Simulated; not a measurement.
# C2H6FSi radical: single points with varied inputs, part 2 of 2

Gaussian basis; the settings change from run to run.

## (6) PBEsol/pcseg-2

This run has high accuracy.

in.yaml reads:

```yaml
crystal:
  periodic: [false, false, false]
  atoms:
    - {symbol: C, position_ang: [-0.524237, 1.379683, 0.164858]}
    - {symbol: C, position_ang: [-0.747273, -0.071651, 0.288148]}
    - {symbol: Si, position_ang: [0.840863, -0.890396, -0.291289]}
    - {symbol: F, position_ang: [0.730669, -2.490012, -0.205179]}
    - {symbol: H, position_ang: [-0.719389, 1.894742, -0.766386]}
    - {symbol: H, position_ang: [-0.063089, 1.941116, 0.966563]}
    - {symbol: H, position_ang: [-0.941720, -0.381122, 1.319501]}
    - {symbol: H, position_ang: [-1.570213, -0.425538, -0.340173]}
    - {symbol: H, position_ang: [1.106795, -0.535505, -1.706222]}
    - {symbol: H, position_ang: [1.970796, -0.472516, 0.573179]}
basis:
  gaussian: {orbitals: pcseg-2}
magnetization: {spin_polarized: true, initial_magnetization: 1}
hamiltonian: {xc: {name: PBEsol}}
accuracy: high
```

On the command line:

```console
dft run in.yaml --threads 4 --pin off --events-out ev --progress --plain --max-ram 10444MiB
```

The program printed:

```text
Functional definition: PBEsol
  name "PBEsol"
  cite "Perdew et al., Phys. Rev. Lett. 100, 136406 (2008) doi:10.1103/PhysRevLett.100.136406"
  cite "Perdew, Burke & Ernzerhof, Phys. Rev. Lett. 77, 3865 (1996) doi:10.1103/PhysRevLett.77.3865"
  parent pbesol
  exchange = pbesol_x
  correlation = pbesol_c
3811 factors; integrals over basis functions are off by at most 1.3e-8 eV
mean field evaluation 1: about -12715.7964 eV, gradient 4.9e1 eV
mean field evaluation 2: about -12693.4944 eV, gradient 7.9e1 eV
mean field evaluation 4: about -12726.6234 eV, gradient 5.8e0 eV
mean field evaluation 8: about -12726.7823 eV, gradient 4.5e-1 eV
mean field evaluation 16: about -12726.7831 eV, gradient 4.4e-5 eV
mean field -12726.78308744 eV, -467.7006519400 hartree, gradient 3.0e-8 eV, S^2 0.753161; 0 other end points of the search recorded, 0 dependent functions left out
reference -12726.78309218 eV, -467.7006521142 hartree; 21, 20 occupied and 187, 188 virtual orbitals, 3811 factors
Total energy: -12726.78309218 eV, -467.7006521142 hartree
```

Wall time 17 s (4 threads of Arm Neoverse N1, shared host); peak memory 1.1 GiB.

⟨S²⟩ 0.753.

## (7) revPBE0/cc-pVDZ

Options: a grid of angular degree 47, finite nuclei, D3(BJ) dispersion.

Edit in.yaml of step 6 so:

```diff
@@ -14,5 +14,5 @@
 basis:
-  gaussian: {orbitals: pcseg-2}
+  gaussian: {orbitals: cc-pVDZ, final_grid: {core_spheres: 20, valence_spheres: 16, degree: 47}, nuclear_model: gaussian}
 magnetization: {spin_polarized: true, initial_magnetization: 1}
-hamiltonian: {xc: {name: PBEsol}}
-accuracy: high
+hamiltonian: {xc: {name: revPBE0}, dispersion: d3bj}
+output: {forces: true}
```

Same command.

The program printed (excerpt; [...] marks lines left out):

```text
Functional definition: revPBE0
  name "revPBE0"
  cite "Zhang & Yang, Phys. Rev. Lett. 80, 890 (1998) doi:10.1103/PhysRevLett.80.890"
  cite "Adamo & Barone, J. Chem. Phys. 110, 6158 (1999) doi:10.1063/1.478522"
  cite "Perdew, Burke & Ernzerhof, Phys. Rev. Lett. 77, 3865 (1996) doi:10.1103/PhysRevLett.77.3865"
[...]
832 factors; integrals over basis functions are off by at most 1.2e-3 eV
[...]
mean field -12762.60897866 eV, -469.0172291585 hartree, gradient 3.7e-5 eV, S^2 0.755344; 0 other end points of the search recorded, 0 dependent functions left out
[...]
reference -12762.60901075 eV, -469.0172303379 hartree; 21, 20 occupied and 69, 70 virtual orbitals, 832 factors
Total energy: -12763.01416891 eV, -469.0321196257 hartree
Atom 0 at    -0.524237     1.379683     0.164858 Å, force    -0.088897     0.005813     0.033219 eV/Å
Atom 1 at    -0.747273    -0.071651     0.288148 Å, force    -0.030728     0.034022     0.011045 eV/Å
Atom 2 at     0.840863    -0.890396    -0.291289 Å, force     0.175631     1.526550    -0.108330 eV/Å
Atom 3 at     0.730669    -2.490012    -0.205179 Å, force    -0.125520    -1.872304     0.098998 eV/Å
Atom 4 at    -0.719389     1.894742    -0.766386 Å, force    -0.055482     0.158060    -0.313221 eV/Å
Atom 5 at    -0.063089     1.941116     0.966563 Å, force     0.162970     0.173253     0.263489 eV/Å
Atom 6 at    -0.941720    -0.381122     1.319501 Å, force    -0.046271    -0.086748     0.264719 eV/Å
Atom 7 at    -1.570213    -0.425538    -0.340173 Å, force    -0.208536    -0.098233    -0.163362 eV/Å
Atom 8 at     1.106795    -0.535505    -1.706222 Å, force     0.035887     0.074461    -0.234460 eV/Å
Atom 9 at     1.970796    -0.472516     0.573179 Å, force     0.180947     0.085125     0.147904 eV/Å
Dipole moment:    -0.119660     0.292794     0.037174 e Å
```

Wall time 4.4 s (4 threads of Arm Neoverse N1, shared host).

Largest force 1.879 eV/Å, dipole 1.53 D, ⟨S²⟩ 0.755.

## (8) wB97X-V/def2-TZVP

Edit in.yaml of step 7 so:

```diff
@@ -14,5 +14,5 @@
 basis:
-  gaussian: {orbitals: cc-pVDZ, final_grid: {core_spheres: 20, valence_spheres: 16, degree: 47}, nuclear_model: gaussian}
+  gaussian: {orbitals: def2-TZVP}
 magnetization: {spin_polarized: true, initial_magnetization: 1}
-hamiltonian: {xc: {name: revPBE0}, dispersion: d3bj}
+hamiltonian: {xc: {name: wB97X-V}}
 output: {forces: true}
```

Launched as before.

The program printed (excerpt; [...] marks lines left out):

```text
Functional definition: wB97X-V
  name "wB97X-V"
  cite "Mardirossian & Head-Gordon, Phys. Chem. Chem. Phys. 16, 9904 (2014) doi:10.1039/C3CP54374A"
  cite "Becke, J. Chem. Phys. 107, 8554 (1997) doi:10.1063/1.475007"
  cite "Vydrov & Van Voorhis, J. Chem. Phys. 133, 244103 (2010) doi:10.1063/1.3521275"
[...]
      + integral(e_c_pw_opposite_spin*poly(b97_u_opposite, cos0, cos1)) + vv10(b, c)
1032 factors; their error is unknown
283 factors; integrals over basis functions are off by at most 1.1e-5 eV
[...]
mean field -12766.00277664 eV, -469.1419489342 hartree, gradient 8.1e-5 eV, S^2 0.754510; 0 other end points of the search recorded, 0 dependent functions left out
[...]
reference -12766.00277488 eV, -469.1419488692 hartree; 21, 20 occupied and 145, 146 virtual orbitals, 1032 factors
Total energy: -12766.00277488 eV, -469.1419488692 hartree
Atom 0 at    -0.524237     1.379683     0.164858 Å, force     0.013336     0.188405    -0.010377 eV/Å
Atom 1 at    -0.747273    -0.071651     0.288148 Å, force     0.002721    -0.234424     0.005556 eV/Å
Atom 2 at     0.840863    -0.890396    -0.291289 Å, force     0.080189     0.141931    -0.033686 eV/Å
Atom 3 at     0.730669    -2.490012    -0.205179 Å, force    -0.023770    -0.123851     0.011968 eV/Å
Atom 4 at    -0.719389     1.894742    -0.766386 Å, force    -0.016136     0.027010    -0.049111 eV/Å
Atom 5 at    -0.063089     1.941116     0.966563 Å, force     0.019939     0.029321     0.046005 eV/Å
Atom 6 at    -0.941720    -0.381122     1.319501 Å, force    -0.009528    -0.000311     0.046530 eV/Å
Atom 7 at    -1.570213    -0.425538    -0.340173 Å, force    -0.038091    -0.002349    -0.028498 eV/Å
Atom 8 at     1.106795    -0.535505    -1.706222 Å, force    -0.005710    -0.012270     0.028746 eV/Å
Atom 9 at     1.970796    -0.472516     0.573179 Å, force    -0.022950    -0.013462    -0.017133 eV/Å
Dipole moment:    -0.114878     0.268356     0.036031 e Å
```

Wall time 13 s (4 threads of Arm Neoverse N1, shared host); peak memory 0.59 GiB.

Largest force 0.235 eV/Å, dipole 1.41 D, ⟨S²⟩ 0.755.

## (9) PBE/6-31++G**

Options: D4 dispersion.

Edit in.yaml of step 8 so:

```diff
@@ -14,5 +14,4 @@
 basis:
-  gaussian: {orbitals: def2-TZVP}
+  gaussian: {orbitals: "6-31++G**"}
 magnetization: {spin_polarized: true, initial_magnetization: 1}
-hamiltonian: {xc: {name: wB97X-V}}
-output: {forces: true}
+hamiltonian: {xc: {name: PBE}, dispersion: d4}
```

The command is unchanged.

The program printed:

```text
Functional definition: PBE
  name "PBE"
  cite "Perdew, Burke & Ernzerhof, Phys. Rev. Lett. 77, 3865 (1996) doi:10.1103/PhysRevLett.77.3865"
  parent pbe
  parameter kappa = 0.804
  parameter beta = 0.06672455060314922
  exchange = pbe_x(kappa = kappa, mu = beta*pi^2/3)
  correlation = pbe_c(beta = beta)
1147 factors; their error is unknown
mean field evaluation 1: about -12744.6119 eV, gradient 4.9e1 eV
mean field evaluation 2: about -12718.1299 eV, gradient 8.3e1 eV
mean field evaluation 4: about -12756.2103 eV, gradient 6.2e0 eV
mean field evaluation 8: about -12756.4054 eV, gradient 2.2e-1 eV
mean field evaluation 16: about -12756.3448 eV, gradient 9.1e-5 eV
mean field -12756.34480479 eV, -468.7870250149 hartree, gradient 2.3e-5 eV, S^2 0.753367; 0 other end points of the search recorded, 0 dependent functions left out
reference -12756.34489263 eV, -468.7870282432 hartree; 21, 20 occupied and 95, 96 virtual orbitals, 1147 factors
Total energy: -12756.51600992 eV, -468.7933166873 hartree
```

It took 2.7 s on 4 threads of Arm Neoverse N1, shared host.

⟨S²⟩ 0.753.

## (10) LC-wPBE/def2-TZVPP

Options: charge -1, multiplicity 1, coordinates scaled by 0.96.

in.yaml reads:

```yaml
crystal:
  periodic: [false, false, false]
  atoms:
    - {symbol: C, position_ang: [-0.503268, 1.324496, 0.158264]}
    - {symbol: C, position_ang: [-0.717382, -0.068785, 0.276622]}
    - {symbol: Si, position_ang: [0.807228, -0.854780, -0.279637]}
    - {symbol: F, position_ang: [0.701442, -2.390411, -0.196972]}
    - {symbol: H, position_ang: [-0.690614, 1.818952, -0.735731]}
    - {symbol: H, position_ang: [-0.060565, 1.863471, 0.927900]}
    - {symbol: H, position_ang: [-0.904052, -0.365877, 1.266721]}
    - {symbol: H, position_ang: [-1.507405, -0.408517, -0.326566]}
    - {symbol: H, position_ang: [1.062523, -0.514085, -1.637973]}
    - {symbol: H, position_ang: [1.891964, -0.453616, 0.550252]}
basis:
  gaussian: {orbitals: def2-TZVPP}
total_charge: -1
hamiltonian: {xc: {name: LC-wPBE}}
output: {forces: true}
```

Launched as before.

The program printed (excerpt; [...] marks lines left out):

```text
Functional definition: LC-wPBE
  name "LC-wPBE"
  cite "Vydrov & Scuseria, J. Chem. Phys. 125, 234109 (2006) doi:10.1063/1.2409292"
  cite "Heyd & Scuseria, J. Chem. Phys. 120, 7274 (2004) doi:10.1063/1.1668634"
  cite "Ernzerhof & Perdew, J. Chem. Phys. 109, 3313 (1998) doi:10.1063/1.476928"
  cite "Perdew, Burke & Ernzerhof, Phys. Rev. Lett. 77, 3865 (1996) doi:10.1103/PhysRevLett.77.3865"
  parent pbe
[...]
1158 factors; their error is unknown
379 factors; integrals over basis functions are off by at most 2.3e-5 eV
[...]
mean field -12762.92466159 eV, -469.0288302923 hartree, gradient 6.7e-5 eV, S^2 0.000000; 0 other end points of the search recorded, 0 dependent functions left out
[...]
reference -12762.92466159 eV, -469.0288302925 hartree; 21, 21 occupied and 198, 198 virtual orbitals, 1158 factors
Total energy: -12762.92466159 eV, -469.0288302925 hartree
Atom 0 at    -0.503268     1.324496     0.158264 Å, force     0.820507     1.665974    -0.356549 eV/Å
Atom 1 at    -0.717382    -0.068785     0.276622 Å, force     0.163366    -2.013186    -0.007197 eV/Å
Atom 2 at     0.807228    -0.854780    -0.279637 Å, force    -1.075826     3.676568     0.307683 eV/Å
Atom 3 at     0.701442    -2.390411    -0.196972 Å, force     0.314939    -4.296372    -0.001107 eV/Å
Atom 4 at    -0.690614     1.818952    -0.735731 Å, force    -0.332376     0.912280    -1.555762 eV/Å
Atom 5 at    -0.060565     1.863471     0.927900 Å, force     0.765235     0.989449     1.340769 eV/Å
Atom 6 at    -0.904052    -0.365877     1.266721 Å, force    -0.700361    -0.653421     1.605949 eV/Å
Atom 7 at    -1.507405    -0.408517    -0.326566 Å, force    -1.576261    -0.715237    -0.707375 eV/Å
Atom 8 at     1.062523    -0.514085    -1.637973 Å, force     0.411991     0.188251    -1.364337 eV/Å
Atom 9 at     1.891964    -0.453616     0.550252 Å, force     1.208787     0.245694     0.737926 eV/Å
Dipole moment:     0.278455    -1.028394    -0.077782 e Å
```

Wall time 3.6 s (4 threads of Arm Neoverse N1, shared host).

Largest force 4.308 eV/Å.

## (11) The runs in one table

```
                level  charge  multiplicity  geometry  functions  energy (eV)   time
  CAM-B3LYP/def2-TZVP       0             2   relaxed        166   -12767.303   20 s
r2SCAN50/x2c-TZVPPall       0             2   relaxed        219   -12784.247  5.5 s
      BHLYP/def2-TZVP       0             2    scaled        166   -12765.921    4 s
      PBE0/def2-TZVPD       0             2    shaken        211   -12759.964  5.5 s
       PBEsol/pcseg-2       0             2   relaxed        208   -12726.783   17 s
      revPBE0/cc-pVDZ       0             2   relaxed         90   -12763.014  4.4 s
    wB97X-V/def2-TZVP       0             2   relaxed        166   -12766.003   13 s
        PBE/6-31++G**       0             2   relaxed        116   -12756.516  2.7 s
   LC-wPBE/def2-TZVPP      -1             1    scaled        219   -12762.925  3.6 s
```

## (12) What came out

This closing draws on all 2 parts.

| quantity | value |
| --- | --- |
| runs | 9 |
| quickest | PBE/6-31++G**, 2.7 s |
| slowest | CAM-B3LYP/def2-TZVP, 20 s |
| spread of total energies, same state and geometry | 57.5 eV |
| dipole, same state and geometry | 1.41 to 1.57 D |

**Reading.** Run time spans a factor of 8, from PBE/6-31++G** to CAM-B3LYP/def2-TZVP. The jobs differ in tasks and options as well as level. Total energies at one charge and spin differ by 57 eV between levels, so only differences within one level mean anything. Some of these runs are scalar-relativistic and others not, which shifts the totals of all-electron atoms past neon by eV; core potentials, where a basis has them, take the core out of the total altogether. At the PBE0-D4/def2-TZVP geometry and in the same state, runs without warnings or point charges leave forces up to 1.88 eV/Å (revPBE0/cc-pVDZ), against 3.8 eV/Å where the atoms were moved. At that geometry and state the dipole changes by 11 % between the lowest and highest value.
